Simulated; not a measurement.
# ZrH: response to strain, part 2 of 2

Aim: deform ZrH (zz strain of -2 %) and compute stress, forces and field gradients with LAPW, PAW and all-electron datasets made for the crystal.

DFT PBEsol; a database cell (COD). «Crystal datasets» are all-electron PAW datasets made for this crystal.

**5. Datasets made for this crystal**

Contents of input.yaml:

```yaml
crystal:
  lattice:
    - [3.2427916985, 0.0, 0.0]
    - [0.0, 3.2427916985, 0.0]
    - [0.0, 0.0, 4.84904]
  atoms:
    - { symbol: Zr, position: [0.0, 0.5, 0.0] }
    - { symbol: Zr, position: [0.5, 0.0, 0.5] }
    - { symbol: H, position: [0.0, 0.0, 0.75] }
    - { symbol: H, position: [0.0, 0.0, 0.25] }
kpoints:
  mp_grid: { grid: [9, 9, 6] }
scf:
  occupations: { method: fermi_dirac, width: 0.02 }
hamiltonian:
  xc: pbesol
  pseudopotentials: { kind: all_electron, datasets: crystal }
output:
  forces: true
  stress: true
  eigenvalues: true
  efg: { contact_densities: true }
```

Launch:

```console
$ dft run input.yaml --threads 1 --pin off --max-ram 4096MiB --backend cpu --events-out ev --progress --plain --runs-dir out
```

What it wrote:

```text
hamiltonian.pseudopotentials.datasets: crystal makes datasets for this crystal and solves the spheres of its atoms anew in each pass: cutoff 280.0 eV, the density's 1120.0 eV; for an error of 0.50 meV an atom under PBE, 2.0 meV for the cell; an energy difference from a run of another recipe may be off by several times the error for the cell, under r2SCAN by more, where some 0.1 meV an atom stays at smaller errors; H in spheres of 0.730 Å, 1 of its electrons in bands; Zr in spheres of 1.286 Å, 12 of its electrons in bands
band count auto-derived: 23 (N_el = 26.0; filled up to band 13; 17 by the electrons, moments and atoms)
Zr: output.efg is read without spin–orbit coupling, which moves field gradients at and beside such atoms by some per cent and up to a factor of two; PAW files take it under magnetization.noncollinear and magnetization.spin_orbit
Engine: dft
Pseudopotentials: kind: all_electron
Pseudopotential: Zr, paw, valence charge 12, recommended cutoff 280 eV (normal), Koelling and Harmon's equation, gaussian nucleus
Pseudopotential: H, paw, valence charge 1, recommended cutoff 280 eV (normal), Koelling and Harmon's equation, gaussian nucleus
Functional definition: PBEsol
  exchange = pbesol_x
  correlation = pbesol_c
Crystal: 4 atoms, lattice volume = 50.991 Å³
Basis set: ecut = 280 eV, 529 PW (Γ), exchange–correlation on 36×36×54 points (8 copies of the dense FFT grid, shifted against one another)
Bands: 23, of which v1, the nominal top of the filled ones, is band 13 counted from 1 (12 counted from 0)
Symmetry: 16 space group operations
Space group: P42/mmc (ITA 131), of the structure as read, at distance tolerance 3.7e-5 Å
k-points: 60 of 486
Non-local potential: Zr, projectors of the file, l = 0: 3, l = 1: 2, l = 2: 2
Non-local potential: H, projectors of the file, l = 0: 1, l = 1: 1
PAW form: soft (Blöchl's): semilocal exchange-correlation on the pseudo side does not see the compensation charge
PAW one-centre angular grid: Zr, 590 points (default); XC on its mesh's 1869 points in the sphere
PAW one-centre angular grid: H, 110 points (default); XC on its mesh's 2055 points in the sphere
Initial density: superposition of atomic densities (neutral atoms: chi_scale 0, normalization atom)
Initial wavefunctions: pseudopotential atomic-orbital guess
Functional: x = pbesol(κ = 0.804, μ = 0.12345679012345678), c = pbesol(β = 0.046)
iter 1 solved again at ethr=9.18e-3 eV; its pass at ethr=1.00e-1 eV (dr2=2.39e0 eV) is discarded
SCF iter   1: F=—  HF=-195777.930118 eV  |F-HF|=—  |Δ(HF+E_count)|=         —  Δρ=6.86e-2  dr2=2.46e0  ethr=9.18e-3  ⟨swp⟩=2.0  Hψ=7330  notcnv=0
preconditioner: auto → Kerker (q_TF=auto, 2.439 Å⁻¹)  [metal: Δε(μ)=0.005 eV  Ē_g=8.324 eV  σ=0.020 eV  W_gap=0.06  n_scr=14 (ndim 8)  ℏωp=16.4 eV  f_vac=0.000  D(μ)=2.38/eV (n_scr^D=20)]
SCF iter   2: F=—  HF=-195777.335649 eV  |F-HF|=—  |Δ(HF+E_count)|=   5.94e-1  Δρ=3.72e-2  dr2=7.94e-1  ethr=9.18e-3  ⟨swp⟩=2.0  Hψ=2761  notcnv=0  defer=1
iter 3 solved again at ethr=4.54e-5 eV; its pass at ethr=3.05e-3 eV (dr2=1.18e-2 eV) is discarded
SCF iter   3: F=—  HF=-195777.035058 eV  |F-HF|=—  |Δ(HF+E_count)|=   3.01e-1  Δρ=6.39e-3  dr2=1.18e-2  ethr=4.54e-5  ⟨swp⟩=2.3  Hψ=6888  notcnv=0  defer=6
SCF iter   4: F=—  HF=-195777.045273 eV  |F-HF|=—  |Δ(HF+E_count)|=   1.02e-2  Δρ=1.37e-3  dr2=8.66e-4  ethr=4.53e-5  ⟨swp⟩=2.8  Hψ=2820  notcnv=0  defer=11
SCF iter   5: F=—  HF=-195777.046579 eV  |F-HF|=—  |Δ(HF+E_count)|=   1.31e-3  Δρ=3.57e-4  dr2=4.13e-5  ethr=3.33e-6  ⟨swp⟩=3.1  Hψ=3446  notcnv=0  defer=3
SCF iter   6: F=—  HF=-195777.046587 eV  |F-HF|=—  |Δ(HF+E_count)|=   7.93e-6  Δρ=1.21e-4  dr2=6.58e-6  ethr=1.59e-7  ⟨swp⟩=2.1  Hψ=2213  notcnv=0  defer=1
SCF iter   7: F=—  HF=-195777.046585 eV  |F-HF|=—  |Δ(HF+E_count)|=   1.20e-6  Δρ=1.56e-5  dr2=1.22e-7  ethr=2.53e-8  ⟨swp⟩=2.9  Hψ=2278  notcnv=0  defer=1
SCF iter   8: F=-195777.046585 eV  HF=-195777.046586 eV  |F-HF|=4.45e-9  |Δ(HF+E_count)|=   2.91e-9  Δρ=3.72e-6  dr2=9.76e-9  ethr=4.68e-10  ⟨swp⟩=3.0  Hψ=2303  notcnv=0
SCF 1 converged in 8 iterations: F = -195777.046574 eV  dr2 = 9.76e-9
  Residual-converged pass: ⟨swp⟩=3.0  Hψ=2623  notcnv=0  max |occ|·‖R‖ = 6.5e-6 eV (tolerance 6.7e-6 eV)  dr2=9.98e-9  dr2_onsite=5.99e-10  max |Δocc| = 2.0e-10
SCF converged after 8 iterations
Free energy (F): -195777.046574 eV
Harris-Foulkes:  -195777.046574 eV  (|F-HF|=4.45e-9)
Internal energy: -195777.044032 eV  (E = F + TS)
E sigma→0 (E₀):  -195777.045303 eV
Entropy (-TS):   -0.002542 eV (-0.635 meV/atom)
Past the cutoff: the bands carry plane waves up to 1.75 times it, of which those up to 1.5 times it add -0.000162 eV an atom, each by itself; the spheres take 0.000173 eV an atom off the energy for waves past 1.75 times it
By the cutoff:   a pressure is off by up to 0.007 GPa (1.2 times the spheres' own share and the shells' term, over an atom's volume, and 0.004 GPa: a bound that held against runs at twice the plane waves)
Past the cutoffs: a stress includes 0.0016 GPa for waves and charges beyond them, in addition to the slope of what the spheres take
In the spheres:  the bands' charges fall short by 2.1e-7 e at most (sound up to 1e-3)
Fermi energy:    14.596726 eV
--- Per-component energies (eV) ---
  The terms above E_closure are by the made datasets' own strengths, without shells solved beside the bands.
--- Forces (eV/Å), atoms counted from 1 ---
  atom   1  Zr     0.00000000     0.00000000     0.00000000
  atom   2  Zr    -0.00000000     0.00000000     0.00000000
  atom   3  H      0.00000000     0.00000000     0.00000000
  atom   4  H      0.00000000     0.00000000     0.00000000
  max |Σ_I F_I| component: 1.02e-29 eV/Å
--- Stress (GPa, compression-positive) ---
       -0.894167       0.000000       0.000000
        0.000000      -0.894167       0.000000
        0.000000       0.000000       1.695617
  P = ⅓ Tr σ = -0.0309 GPa (-0.309 kbar)
--- PAW observables at the nuclei: V_zz in 10²¹ V/m², potentials from the cell's mean, atoms counted from 1 ---
  atom   1  Zr V_zz =    +7.864643   η = 0.0957   by run symmetry: allowed
            electrostatic potential = -5925.245263 V   contact ρ = 489777.892148 e/Å³
  atom   2  Zr V_zz =    +7.864643   η = 0.0957   by run symmetry: allowed
            electrostatic potential = -5925.245262 V   contact ρ = 489777.892142 e/Å³
  atom   3  H  V_zz =    +0.063466   η = 0.0000   by run symmetry: allowed
            electrostatic potential = -48.000962 V   contact ρ = 2.989160 e/Å³
  atom   4  H  V_zz =    +0.063466   η = 0.0000   by run symmetry: allowed
            electrostatic potential = -48.000962 V   contact ρ = 2.989160 e/Å³
--- Band table (eV; the first three rows and the last of 60) ---
  k-point 0: bands = ["-34.1826", "-34.0585", "-12.6110", "-12.1030", "-12.1030", "-11.8487", "-11.8374", "-11.8374", "5.9831", "11.2567", "11.5117", "11.5989", "14.7296", "15.1813", "15.1813", "17.1084", "17.8784", "19.2185", "19.4596", "19.4596"]
  k-point 1: bands = ["-34.1744", "-34.0669", "-12.5640", "-12.0903", "-12.0903", "-11.9044", "-11.8506", "-11.8506", "6.2115", "10.2882", "11.7608", "12.2525", "14.6511", "15.3391", "15.3391", "16.7228", "17.9555", "18.8197", "18.8197", "19.1126"]
  k-point 2: bands = ["-34.1518", "-34.0898", "-12.4330", "-12.0593", "-12.0593", "-12.0528", "-11.8828", "-11.8828", "6.8647", "9.0517", "12.2194", "12.9322", "14.3564", "15.7737", "15.7968", "15.7968", "17.7113", "17.7113", "18.1736", "18.8379"]
  k-point 59: bands = ["-34.0366", "-34.0366", "-12.5388", "-12.5388", "-12.3001", "-12.3001", "-12.0873", "-12.0873", "9.0718", "9.0718", "12.7126", "12.7126", "14.1725", "14.1725", "16.3898", "16.3898", "19.1682", "19.1682", "20.7679", "20.7679"]
```

It took 10 s on 1 thread of Arm Neoverse V2, shared host; peak memory 0.5 GiB.

This run gives: pressure -0.03 GPa; no gap; Vzz Zr1 7.86 (η = 0.10), H3 0.06 (η = 0.00) (10²¹ V/m²).

**6. Side by side**

Stress (GPa, compression positive):

```csv
method,xx,yy,zz,yz,xz,xy
LAPW,-0.89,-0.89,1.70,0.00,0.00,0.00
PAW,-0.91,-0.91,1.68,0.00,0.00,0.00
crystal datasets,-0.89,-0.89,1.70,0.00,0.00,0.00
```

```
          method  pressure (GPa)  Vzz Zr1 (10²¹ V/m²)  Vzz H3 (10²¹ V/m²)  SCF cycles, by the record's count
            LAPW           -0.03                    –                   –                                  9
             PAW           -0.05                 7.89                0.07                                  6
crystal datasets           -0.03                 7.86                0.06                                  8
```

**7. Results**

What follows sums up all 2 parts.

| quantity | value |
| --- | --- |
| pressure | LAPW -0.03, PAW -0.05, crystal datasets -0.03 GPa |
| largest shear or deviatoric stress (LAPW) | 1.73 GPa |

The largest part of the stress beyond the pressure is 1.73 GPa in size, in the zz component; the atoms are carried along and not relaxed. No run of the undeformed cell stands beside it, so pressure and stress hold what the given cell had before the change, as far as its symmetry allows. PAW: stress within 0.03 GPa of LAPW. Crystal datasets: stress within 0.01 GPa of LAPW.
